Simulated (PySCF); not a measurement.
# borazine (B3N3H6): electronic excitations at several levels of theory

Aim: compute the electronic excitations of borazine (B3N3H6) (`B1NBNBN1`) at several levels, and see how far they spread and what each costs.

Programs: PySCF 2.14.0, with density-fitted response routines of our own. Each step states its level of theory. These are calculated values for one molecule in the gas phase, unless marked as measured. Atoms count from 0, in the outputs and in this text.

**Experimental background.**

From NIST CCCBDB Release 22 (SRD 101), experimental polarizabilities, for the gas: polarisability 8 Å³.

The runs below are set against these values where they give the same quantity.

**1. The starting structure**

12 atoms, charge 0, multiplicity 1; geometry from: GFN2-xTB.

Bonds of the start (Å): B0–N1 1.42, N1–B2 1.42, B2–N3 1.42, N3–B4 1.42, B4–N5 1.42, N5–B0 1.42, B0–H6 1.17, N1–H7 1.01, B2–H8 1.17, N3–H9 1.01, B4–H10 1.18, N5–H11 1.01.

**2. Relaxing the molecule at PBE0-D3(BJ)/def2-SVP**

What the job is given:

```
{"job": {"xc": "PBE0", "basis": "def2-SVP", "d3": "d3bj", "grid": 1, "kind": "geom"}, "charge": 0, "multiplicity": 1}
B      0.985160    -1.045510    -0.090080
N      1.343120     0.285020     0.239920
B      0.402140     1.341180     0.320670
N     -0.954910     1.012870     0.079280
B     -1.387610    -0.297150    -0.243650
N     -0.388390    -1.298520    -0.328970
H      1.790890    -1.897040    -0.164650
H      2.313470     0.491420     0.420450
H      0.731680     2.439180     0.577030
H     -1.644210     1.746220     0.139910
H     -2.521410    -0.542150    -0.432650
H     -0.667540    -2.236900    -0.569310
```

Output:

```text
step   0  E = -242.20141927  max force = 0.016336
step   1  E = -242.20348058  max force = 0.004605
step   2  E = -242.20319415  max force = 0.006149
step   3  E = -242.20361805  max force = 0.001331
step   4  E = -242.20364161  max force = 0.000060
step   5  E = -242.20364169  max force = 0.000148
optimisation converged
```

It took 22 s on 1 thread, shared host.

Along the way: (the energy doesn't fall at every step)

```csv
step,energy from step 0 (eV),largest force component (eV/Å)
0,0.0000,0.8400
1,-0.0561,0.2368
2,-0.0483,0.3162
3,-0.0598,0.0684
4,-0.0605,0.0031
5,-0.0605,0.0076
```

Close pairs (by a distance rule), those that changed most:

```csv
bond,before (Å),after (Å),change (Å)
B0–H6,1.175,1.210,+0.035
B2–H8,1.175,1.210,+0.035
B4–H10,1.175,1.210,+0.034
N1–B2,1.417,1.427,+0.010
B0–N1,1.417,1.427,+0.010
B2–N3,1.417,1.427,+0.010
B0–N5,1.417,1.427,+0.010
N3–B4,1.417,1.427,+0.010
```

The next job starts from the end point, and lists it.

```csv
at the end point,value
point group (found at 0.08 Å tolerance),D3h
"rotational constants (GHz, main isotopes)","5.289, 5.283, 2.643"
dipole moment (D),0.01
```

**3. Excited states and response: HF/def2-SVPD**

What the job is given:

```
{"job": {"kind": "uv", "xc": "HF", "basis": "def2-SVPD", "ip": true}, "charge": 0, "multiplicity": 1}
B      0.990425    -1.049961    -0.086470
N      1.356251     0.290142     0.239186
B      0.402332     1.347690     0.325790
N     -0.964379     1.022195     0.076439
B     -1.392537    -0.298780    -0.250981
N     -0.391683    -1.312889    -0.323979
H      1.819098    -1.928196    -0.159137
H      2.330640     0.499581     0.410243
H      0.739346     2.476750     0.599246
H     -1.656639     1.757137     0.132890
H     -2.557616    -0.549061    -0.458721
H     -0.672848    -2.255988    -0.556557
```

Level: TDDFT HF/def2-SVPD, vertical, gas phase, core orbitals frozen in the response.

Output:

```text
final grid: 98832 points
cycle   1  E = -240.9179652858  dE =  1.274e+00  |g| = 4.594e-01  |ddm| = 5.584e+00
cycle   2  E = -240.9865723153  dE = -6.861e-02  |g| = 1.397e-01  |ddm| = 1.560e+00
cycle   3  E = -240.9922680372  dE = -5.696e-03  |g| = 6.538e-02  |ddm| = 4.796e-01
cycle   4  E = -240.9933640487  dE = -1.096e-03  |g| = 5.831e-03  |ddm| = 2.422e-01
cycle   5  E = -240.9933797556  dE = -1.571e-05  |g| = 9.388e-04  |ddm| = 3.637e-02
cycle   6  E = -240.9933803477  dE = -5.921e-07  |g| = 2.055e-04  |ddm| = 6.650e-03
cycle   7  E = -240.9933803792  dE = -3.154e-08  |g| = 6.989e-05  |ddm| = 8.644e-04
cycle   8  E = -240.9933803820  dE = -2.761e-09  |g| = 1.716e-05  |ddm| = 4.429e-04
cycle   9  E = -240.9933803822  dE = -2.557e-10  |g| = 4.112e-06  |ddm| = 8.500e-05
converged SCF energy = -240.9933803822

Static polarisability (au): isotropic 55.759, principal 40.478 63.394 63.405

Singlet excitations
state   eV       nm        f      main configurations
  1   8.2340    150.6   0.00000   H->L+3 0.39, H-1->L+4 0.38
  2   8.4058    147.5   0.00000   H->L 0.63
  3   8.4069    147.5   0.00000   H-1->L 0.63
  4   8.8648    139.9   0.06832   H->L+2 0.24, H-1->L+1 0.23, H->L+5 0.14
  5   9.1922    134.9   0.12203   H-2->L+4 0.38, H-3->L+3 0.37
  6   9.3555    132.5   0.47635   H->L+4 0.41, H-1->L+3 0.41
  7   9.3560    132.5   0.47697   H-1->L+4 0.41, H->L+3 0.41
  8   9.4810    130.8   0.00002   H-1->L+3 0.39, H->L+4 0.39
  9   9.6317    128.7   0.00004   H-3->L+3 0.29, H-2->L+4 0.29, H-5->L+4 0.11
 10   9.6331    128.7   0.00003   H-2->L+3 0.29, H-3->L+4 0.29, H-5->L+3 0.11

Triplet excitations (Tamm-Dancoff, eV): 7.7833 7.7837 7.8075 7.8333
Vertical ionisation energy (delta-SCF) = 9.1941 eV
```

Wall time 11 s (1 thread, shared host).

Frontier orbitals and where they lie:

```csv
orbital,eV,atoms
HOMO−3,-12.81,"B0 19 %, B4 19 %, H6 16 %"
HOMO−2,-12.80,"B2 24 %, H8 22 %, N3 10 %"
HOMO−1,-11.24,"N1 41 %, N3 30 %, B2 8 %"
HOMO,-11.24,"N5 46 %, N3 19 %, N1 8 %"
LUMO,2.04,"B0 27 %, B4 27 %, B2 26 %"
LUMO+1,2.53,"B0 38 %, B4 32 %, H9 6 %"
LUMO+2,2.53,"B2 46 %, B4 16 %, B0 10 %"
```

With each of the 10 states as a Gaussian band of 0.4 eV half-width at 1/e, the curve within the window shown has maxima at 133 nm (ε 44,000) L/(mol cm). Beyond the last state computed it falls off for lack of states. The curve at chosen wavelengths:

(nm, ε (L/mol/cm)): (125, 4970), (126, 8500), (128, 19432), (129, 26178), (131, 38422), (132, 42169), (134, 42463), (135, 39264), (137, 29115), (138, 23572), (140, 14020), (141, 10413), (143, 5453), (144, 3869), (146, 1880), (147, 1284), (149, 569), (150, 368), (152, 144), (153, 87), (155, 29), (156, 17), (158, 5), (159, 3), (161, 1), (162, 0)

Further results of this job:

```csv
property,computed,measured
dipole moment (D),0.01,–
polarisability (Å³),8.26,8.00
HOMO–LUMO gap (eV),13.28,–
−ε(HOMO) (eV),11.24,–
```

Measured: gas; NIST CCCBDB Release 22 (SRD 101), experimental polarizabilities.

**4. Excited states and response: LDA/def2-SVPD**

Same as in step 3 but for these lines:

```diff
@@ -1,2 +1,2 @@
-{"job": {"kind": "uv", "xc": "HF", "basis": "def2-SVPD", "ip": true}, "charge": 0, "multiplicity": 1}
+{"job": {"kind": "uv", "xc": "LDA", "basis": "def2-SVPD", "ip": true}, "charge": 0, "multiplicity": 1}
 B      0.990425    -1.049961    -0.086470
```

With the program's defaults for keys left out, this is: TDDFT LDA/def2-SVPD, vertical, gas phase, core orbitals frozen in the response.

Output:

```text
coarse grid: 10168 points
cycle   1  E = -240.1640082647  dE =  5.184e-01  |g| = 6.525e-01  |ddm| = 9.945e+00
cycle   2  E = -239.8884591373  dE =  2.755e-01  |g| = 1.275e+00  |ddm| = 2.966e+00
cycle   3  E = -240.2670078886  dE = -3.785e-01  |g| = 9.604e-02  |ddm| = 2.038e+00
cycle   4  E = -240.2693557518  dE = -2.348e-03  |g| = 3.510e-02  |ddm| = 3.565e-01
cycle   5  E = -240.2696826416  dE = -3.269e-04  |g| = 6.076e-03  |ddm| = 1.368e-01
cycle   6  E = -240.2696923871  dE = -9.745e-06  |g| = 7.432e-04  |ddm| = 4.592e-02
final grid: 98832 points
cycle   7  E = -240.3241762055  dE = -3.675e-05  |g| = 7.818e-03  |ddm| = 3.055e-01
cycle   8  E = -240.3241372006  dE =  3.900e-05  |g| = 1.547e-02  |ddm| = 2.959e-02
cycle   9  E = -240.3241890057  dE = -5.181e-05  |g| = 4.815e-04  |ddm| = 1.952e-02
cycle  10  E = -240.3241890525  dE = -4.676e-08  |g| = 2.434e-04  |ddm| = 2.279e-03
cycle  11  E = -240.3241890660  dE = -1.348e-08  |g| = 8.466e-05  |ddm| = 5.777e-04
cycle  12  E = -240.3241890676  dE = -1.588e-09  |g| = 1.216e-05  |ddm| = 1.732e-04
cycle  13  E = -240.3241890676  dE = -4.059e-11  |g| = 2.209e-06  |ddm| = 4.505e-05
converged SCF energy = -240.3241890676

Static polarisability (au): isotropic 64.993, principal 44.918 75.022 75.038

Singlet excitations
state   eV       nm        f      main configurations
  1   6.2972    196.9   0.00000   H->L 0.47, H-1->L+1 0.46
  2   6.7527    183.6   0.00000   H->L+1 0.45, H-1->L 0.45
  3   6.7932    182.5   0.00000   H-2->L 0.52, H-3->L+1 0.47
  4   6.9010    179.7   0.00003   H-3->L+1 0.49, H-2->L 0.44
  5   6.9012    179.7   0.00004   H-2->L+1 0.48, H-3->L 0.45
  6   6.9761    177.7   0.03272   H-3->L 0.50, H-2->L+1 0.48
  7   6.9808    177.6   0.00006   H->L+2 0.98
  8   6.9825    177.6   0.00001   H-1->L+2 0.98
  9   7.1497    173.4   0.30648   H-1->L 0.43, H->L+1 0.43
 10   7.1504    173.4   0.30690   H-1->L+1 0.43, H->L 0.43

Triplet excitations (Tamm-Dancoff, eV): 5.7941 5.9531 5.9532 6.0895
Vertical ionisation energy (delta-SCF) = 10.3981 eV
```

It took 39 s on 1 thread, shared host.

Key values: HOMO -7.18 eV, LUMO -0.99 eV; lowest singlet 6.30 eV.

**5. Ultraviolet spectrum: PBE/def2-SVPD**

Same as in step 4 but for these lines:

```diff
@@ -1,2 +1,2 @@
-{"job": {"kind": "uv", "xc": "LDA", "basis": "def2-SVPD", "ip": true}, "charge": 0, "multiplicity": 1}
+{"job": {"kind": "uv", "xc": "PBE", "basis": "def2-SVPD", "ip": true}, "charge": 0, "multiplicity": 1}
 B      0.990425    -1.049961    -0.086470
```

Method: TDDFT PBE/def2-SVPD, vertical, gas phase, core orbitals frozen in the response.

Output:

```text
coarse grid: 10168 points
cycle   1  E = -242.0443621073  dE =  5.351e-01  |g| = 6.473e-01  |ddm| = 9.304e+00
cycle   2  E = -241.7861852682  dE =  2.582e-01  |g| = 1.235e+00  |ddm| = 2.767e+00
cycle   3  E = -242.1449598969  dE = -3.588e-01  |g| = 8.988e-02  |ddm| = 1.872e+00
cycle   4  E = -242.1470758972  dE = -2.116e-03  |g| = 3.087e-02  |ddm| = 3.604e-01
cycle   5  E = -242.1473327252  dE = -2.568e-04  |g| = 6.234e-03  |ddm| = 1.145e-01
cycle   6  E = -242.1473428554  dE = -1.013e-05  |g| = 6.147e-04  |ddm| = 3.597e-02
cycle   7  E = -242.1473429470  dE = -9.161e-08  |g| = 2.822e-04  |ddm| = 2.758e-03
final grid: 98832 points
cycle   8  E = -242.1779579042  dE = -1.396e-05  |g| = 1.623e-02  |ddm| = 3.787e-01
cycle   9  E = -242.1777942455  dE =  1.637e-04  |g| = 3.156e-02  |ddm| = 6.122e-02
cycle  10  E = -242.1780166163  dE = -2.224e-04  |g| = 1.006e-03  |ddm| = 4.408e-02
cycle  11  E = -242.1780169036  dE = -2.873e-07  |g| = 3.017e-04  |ddm| = 5.112e-03
cycle  12  E = -242.1780169247  dE = -2.107e-08  |g| = 9.854e-05  |ddm| = 1.289e-03
cycle  13  E = -242.1780169267  dE = -2.045e-09  |g| = 3.498e-05  |ddm| = 1.834e-04
cycle  14  E = -242.1780169270  dE = -2.839e-10  |g| = 1.727e-06  |ddm| = 9.445e-05
converged SCF energy = -242.1780169270

Static polarisability (au): isotropic 64.249, principal 44.186 74.273 74.289

Singlet excitations
state   eV       nm        f      main configurations
  1   6.3244    196.0   0.00000   H->L 0.47, H-1->L+1 0.46
  2   6.7576    183.5   0.00000   H->L+1 0.46, H-1->L 0.45
  3   6.8038    182.2   0.00000   H->L+2 1.00
  4   6.8056    182.2   0.00000   H-1->L+2 1.00
  5   6.9844    177.5   0.00001   H-2->L 0.52, H-3->L+1 0.47
  6   7.0901    174.9   0.00032   H-3->L+1 0.52, H-2->L 0.47
  7   7.0902    174.9   0.00031   H-2->L+1 0.52, H-3->L 0.47
  8   7.1439    173.6   0.02911   H-3->L 0.51, H-2->L+1 0.46
  9   7.1719    172.9   0.30355   H-1->L 0.43, H->L+1 0.43
 10   7.1727    172.9   0.30363   H-1->L+1 0.43, H->L 0.43

Triplet excitations (Tamm-Dancoff, eV): 5.6814 5.9217 5.9218 6.0780
Vertical ionisation energy (delta-SCF) = 10.1161 eV
```

Wall time 68 s (1 thread, shared host).

Key values: HOMO -6.98 eV, LUMO -0.73 eV; lowest singlet 6.32 eV.

**6. Ultraviolet spectrum: B3LYP/def2-SVPD**

Same as in step 5 but for these lines:

```diff
@@ -1,2 +1,2 @@
-{"job": {"kind": "uv", "xc": "PBE", "basis": "def2-SVPD", "ip": true}, "charge": 0, "multiplicity": 1}
+{"job": {"kind": "uv", "xc": "B3LYP", "basis": "def2-SVPD", "ip": true}, "charge": 0, "multiplicity": 1}
 B      0.990425    -1.049961    -0.086470
```

Level: TDDFT B3LYP/def2-SVPD, vertical, gas phase, core orbitals frozen in the response.

Output:

```text
coarse grid: 10168 points
cycle   1  E = -242.4115350265  dE =  6.644e-01  |g| = 5.922e-01  |ddm| = 9.192e+00
cycle   2  E = -242.3158445699  dE =  9.569e-02  |g| = 8.851e-01  |ddm| = 2.227e+00
cycle   3  E = -242.4923291761  dE = -1.765e-01  |g| = 4.319e-02  |ddm| = 1.450e+00
cycle   4  E = -242.4927744567  dE = -4.453e-04  |g| = 1.388e-02  |ddm| = 1.938e-01
cycle   5  E = -242.4928255685  dE = -5.111e-05  |g| = 3.492e-03  |ddm| = 5.505e-02
cycle   6  E = -242.4928287499  dE = -3.181e-06  |g| = 2.060e-04  |ddm| = 1.631e-02
final grid: 98832 points
cycle   7  E = -242.5241989270  dE = -2.923e-05  |g| = 8.211e-03  |ddm| = 3.088e-01
cycle   8  E = -242.5241795364  dE =  1.939e-05  |g| = 1.264e-02  |ddm| = 2.736e-02
cycle   9  E = -242.5242134741  dE = -3.394e-05  |g| = 2.313e-04  |ddm| = 1.695e-02
cycle  10  E = -242.5242134845  dE = -1.042e-08  |g| = 1.043e-04  |ddm| = 1.570e-03
cycle  11  E = -242.5242134873  dE = -2.750e-09  |g| = 2.915e-05  |ddm| = 4.142e-04
cycle  12  E = -242.5242134874  dE = -1.712e-10  |g| = 1.049e-05  |ddm| = 6.722e-05
converged SCF energy = -242.5242134874

Static polarisability (au): isotropic 62.004, principal 43.205 71.396 71.411

Singlet excitations
state   eV       nm        f      main configurations
  1   6.7000    185.1   0.00000   H->L 0.47, H-1->L+1 0.46
  2   7.1958    172.3   0.00000   H->L+2 0.96
  3   7.1975    172.3   0.00000   H-1->L+2 0.96
  4   7.2913    170.0   0.00000   H->L+1 0.46, H-1->L 0.46
  5   7.6404    162.3   0.35705   H-1->L 0.47, H->L+1 0.47
  6   7.6410    162.3   0.35746   H-1->L+1 0.47, H->L 0.47
  7   7.6965    161.1   0.01692   H-2->L+1 0.46, H-3->L 0.44
  8   7.8083    158.8   0.09896   H->L+4 0.45, H-1->L+3 0.44
  9   7.8547    157.8   0.00008   H-3->L 0.48, H-2->L+1 0.46
 10   7.8548    157.8   0.00007   H-2->L 0.50, H-3->L+1 0.45

Triplet excitations (Tamm-Dancoff, eV): 6.1785 6.3531 6.3534 6.4574
Vertical ionisation energy (delta-SCF) = 10.2185 eV
```

Run time: 83 s. Hardware: 1 thread, shared host.

In short: HOMO -7.96 eV, LUMO 0.05 eV; lowest singlet 6.70 eV.

**7. Ultraviolet spectrum: PBE0/def2-SVPD**

Same as in step 6 but for these lines:

```diff
@@ -1,2 +1,2 @@
-{"job": {"kind": "uv", "xc": "B3LYP", "basis": "def2-SVPD", "ip": true}, "charge": 0, "multiplicity": 1}
+{"job": {"kind": "uv", "xc": "PBE0", "basis": "def2-SVPD", "ip": true}, "charge": 0, "multiplicity": 1}
 B      0.990425    -1.049961    -0.086470
```

With the program's defaults for keys left out, this is: TDDFT PBE0/def2-SVPD, vertical, gas phase, core orbitals frozen in the response.

Output:

```text
coarse grid: 10168 points
cycle   1  E = -242.1264557671  dE =  6.941e-01  |g| = 5.099e-01  |ddm| = 7.608e+00
cycle   2  E = -242.0821774158  dE =  4.428e-02  |g| = 6.878e-01  |ddm| = 1.833e+00
cycle   3  E = -242.1882705914  dE = -1.061e-01  |g| = 3.812e-02  |ddm| = 1.108e+00
cycle   4  E = -242.1885874078  dE = -3.168e-04  |g| = 1.465e-02  |ddm| = 1.298e-01
cycle   5  E = -242.1886426668  dE = -5.526e-05  |g| = 2.352e-03  |ddm| = 5.340e-02
cycle   6  E = -242.1886441118  dE = -1.445e-06  |g| = 1.244e-04  |ddm| = 1.220e-02
final grid: 98832 points
cycle   7  E = -242.2109835717  dE = -2.106e-05  |g| = 9.168e-03  |ddm| = 2.264e-01
cycle   8  E = -242.2109658633  dE =  1.771e-05  |g| = 1.300e-02  |ddm| = 2.646e-02
cycle   9  E = -242.2110025487  dE = -3.669e-05  |g| = 2.516e-04  |ddm| = 1.794e-02
cycle  10  E = -242.2110025683  dE = -1.963e-08  |g| = 8.426e-05  |ddm| = 1.906e-03
cycle  11  E = -242.2110025700  dE = -1.666e-09  |g| = 2.719e-05  |ddm| = 3.171e-04
cycle  12  E = -242.2110025701  dE = -1.449e-10  |g| = 1.213e-05  |ddm| = 1.321e-04
converged SCF energy = -242.2110025701

Static polarisability (au): isotropic 61.359, principal 42.784 70.639 70.654

Singlet excitations
state   eV       nm        f      main configurations
  1   6.8162    181.9   0.00000   H->L 0.47, H-1->L+1 0.46
  2   7.4664    166.1   0.00000   H->L+1 0.46, H-1->L 0.46
  3   7.4834    165.7   0.00000   H->L+2 0.94
  4   7.4851    165.6   0.00000   H-1->L+2 0.94
  5   7.7527    159.9   0.03775   H-2->L+1 0.49, H-3->L 0.47
  6   7.7932    159.1   0.37303   H-1->L 0.47, H->L+1 0.47
  7   7.7940    159.1   0.37330   H-1->L+1 0.47, H->L 0.47
  8   7.9446    156.1   0.00013   H-3->L 0.49, H-2->L+1 0.48
  9   7.9448    156.1   0.00013   H-2->L 0.51, H-3->L+1 0.47
 10   8.0888    153.3   0.00001   H-3->L+1 0.50, H-2->L 0.47

Triplet excitations (Tamm-Dancoff, eV): 6.2317 6.4260 6.4262 6.5340
Vertical ionisation energy (delta-SCF) = 10.2298 eV
```

It took 81 s on 1 thread, shared host.

In short: HOMO -8.22 eV, LUMO 0.26 eV; lowest singlet 6.82 eV.

**8. TDDFT and polarisability: BHandHLYP/def2-SVPD**

Same as in step 7 but for these lines:

```diff
@@ -1,2 +1,2 @@
-{"job": {"kind": "uv", "xc": "PBE0", "basis": "def2-SVPD", "ip": true}, "charge": 0, "multiplicity": 1}
+{"job": {"kind": "uv", "xc": "BHandHLYP", "basis": "def2-SVPD", "ip": true}, "charge": 0, "multiplicity": 1}
 B      0.990425    -1.049961    -0.086470
```

Method: TDDFT BHandHLYP/def2-SVPD, vertical, gas phase, core orbitals frozen in the response.

Output:

```text
coarse grid: 10168 points
cycle   1  E = -242.3021599445  dE =  8.770e-01  |g| = 4.778e-01  |ddm| = 7.454e+00
cycle   2  E = -242.3167790018  dE = -1.462e-02  |g| = 4.457e-01  |ddm| = 1.584e+00
cycle   3  E = -242.3596108316  dE = -4.283e-02  |g| = 4.269e-02  |ddm| = 8.532e-01
cycle   4  E = -242.3600946965  dE = -4.839e-04  |g| = 6.234e-03  |ddm| = 1.328e-01
cycle   5  E = -242.3601036473  dE = -8.951e-06  |g| = 1.713e-03  |ddm| = 3.708e-02
final grid: 98832 points
cycle   6  E = -242.3810321851  dE = -1.607e-05  |g| = 4.332e-03  |ddm| = 1.645e-01
cycle   7  E = -242.3810325473  dE = -3.623e-07  |g| = 4.297e-03  |ddm| = 1.681e-02
cycle   8  E = -242.3810362705  dE = -3.723e-06  |g| = 2.788e-04  |ddm| = 5.033e-03
cycle   9  E = -242.3810362908  dE = -2.030e-08  |g| = 9.099e-05  |ddm| = 1.493e-03
cycle  10  E = -242.3810362937  dE = -2.821e-09  |g| = 1.070e-05  |ddm| = 4.819e-04
cycle  11  E = -242.3810362937  dE = -5.122e-11  |g| = 7.135e-06  |ddm| = 4.845e-05
converged SCF energy = -242.3810362937

Static polarisability (au): isotropic 59.050, principal 41.761 67.688 67.702

Singlet excitations
state   eV       nm        f      main configurations
  1   7.2813    170.3   0.00000   H->L+1 0.45, H-1->L+2 0.45
  2   7.7696    159.6   0.00000   H->L 0.82
  3   7.7710    159.5   0.00000   H-1->L 0.82
  4   8.1243    152.6   0.00001   H->L+2 0.45, H-1->L+1 0.45
  5   8.2713    149.9   0.01352   H->L+4 0.28, H-1->L+3 0.28, H-2->L+2 0.14
  6   8.3195    149.0   0.41102   H-1->L+1 0.48, H->L+2 0.47
  7   8.3201    149.0   0.41129   H-1->L+2 0.47, H->L+1 0.47
  8   8.3592    148.3   0.13179   H-2->L+2 0.34, H-3->L+1 0.33, H->L+4 0.12
  9   8.6742    142.9   0.00003   H-3->L+1 0.44, H-2->L+2 0.43
 10   8.6750    142.9   0.00002   H-2->L+1 0.44, H-3->L+2 0.43

Triplet excitations (Tamm-Dancoff, eV): 6.8606 6.9403 6.9406 7.0019
Vertical ionisation energy (delta-SCF) = 10.1815 eV
```

It took 44 s on 1 thread, shared host.

This run: HOMO -9.35 eV, LUMO 0.84 eV; lowest singlet 7.28 eV.

**9. Run by run: electronic excitations**

Excitations and ground-state properties, with basis size and wall time:

```csv
run,lowest singlet (eV),brightest (eV),f,gap (eV),α (Å³),μ (D),functions,time
HF/def2-SVPD,8.23,9.36,0.477,13.28,8.26,0.01,168,11 s
LDA/def2-SVPD,6.30,7.15,0.307,6.19,9.63,0.01,168,39 s
PBE/def2-SVPD,6.32,7.17,0.304,6.25,9.52,0.01,168,68 s
B3LYP/def2-SVPD,6.70,7.64,0.357,8.01,9.19,0.01,168,83 s
PBE0/def2-SVPD,6.82,7.79,0.373,8.48,9.09,0.01,168,81 s
BHandHLYP/def2-SVPD,7.28,8.32,0.411,10.19,8.75,0.01,168,44 s
```

Measured polarisability: 8.00 Å³ (gas; NIST CCCBDB Release 22 (SRD 101), experimental polarizabilities).

**10. Summary of results**

```
                                quantity                        value
                             point group                          D3h
    rotational constants (main isotopes)         5.29, 5.28, 2.64 GHz
           lowest singlet (HF/def2-SVPD)  8.23 eV (151 nm), f = 0.000
brightest single state of those computed  state 7, 9.36 eV, f = 0.477
                          lowest triplet                      7.78 eV
       vertical ionisation energy (ΔSCF)                      9.19 eV
             range of the lowest singlet              6.30 to 8.23 eV
```

In words: Single values in the summary come from the first run of each kind that ended normally (HF/def2-SVPD), which need not be the best level. Relaxing lowered the energy by 0.060 eV in 5 steps; the close pair that moved most is B0–H6, from 1.175 to 1.210 Å. No frequency check was run at this level, so the end point may be a saddle. The lowest singlet, at 8.23 eV, is HOMO→LUMO+3 0.39, HOMO−1→LUMO+4 0.38 and is dark; of the 10 states computed, the strongest absorption comes from states 6 to 7 together at 9.36 eV. The lowest triplet lies 0.45 eV below the lowest singlet (triplets in Tamm-Dancoff, singlets in full TDDFT). At HF/def2-SVPD, the highest states lie near or above the ionisation energy, where they hang on the basis. ΔSCF puts the ionisation energy at 9.19 eV, 2.04 eV below −ε(HOMO). The polarisability is 3 % above the measured 8.00 Å³. The lowest singlet runs from 6.30 eV (LDA/def2-SVPD) to 8.23 eV (HF/def2-SVPD), while the orbital gap spans 6.19 to 13.28 eV: the excitation energy moves far less from run to run than the orbital gap does. The lowest state need not be the same one in every run. The runs solved for a few states only, so the brightest column depends on that window. For the measured polarisability, HF/def2-SVPD misses least (0.26 Å³, 11 s) and LDA/def2-SVPD most (1.63 Å³, 39 s). One molecule ranks no method: errors cancel, and vibration and temperature are missing from all runs.
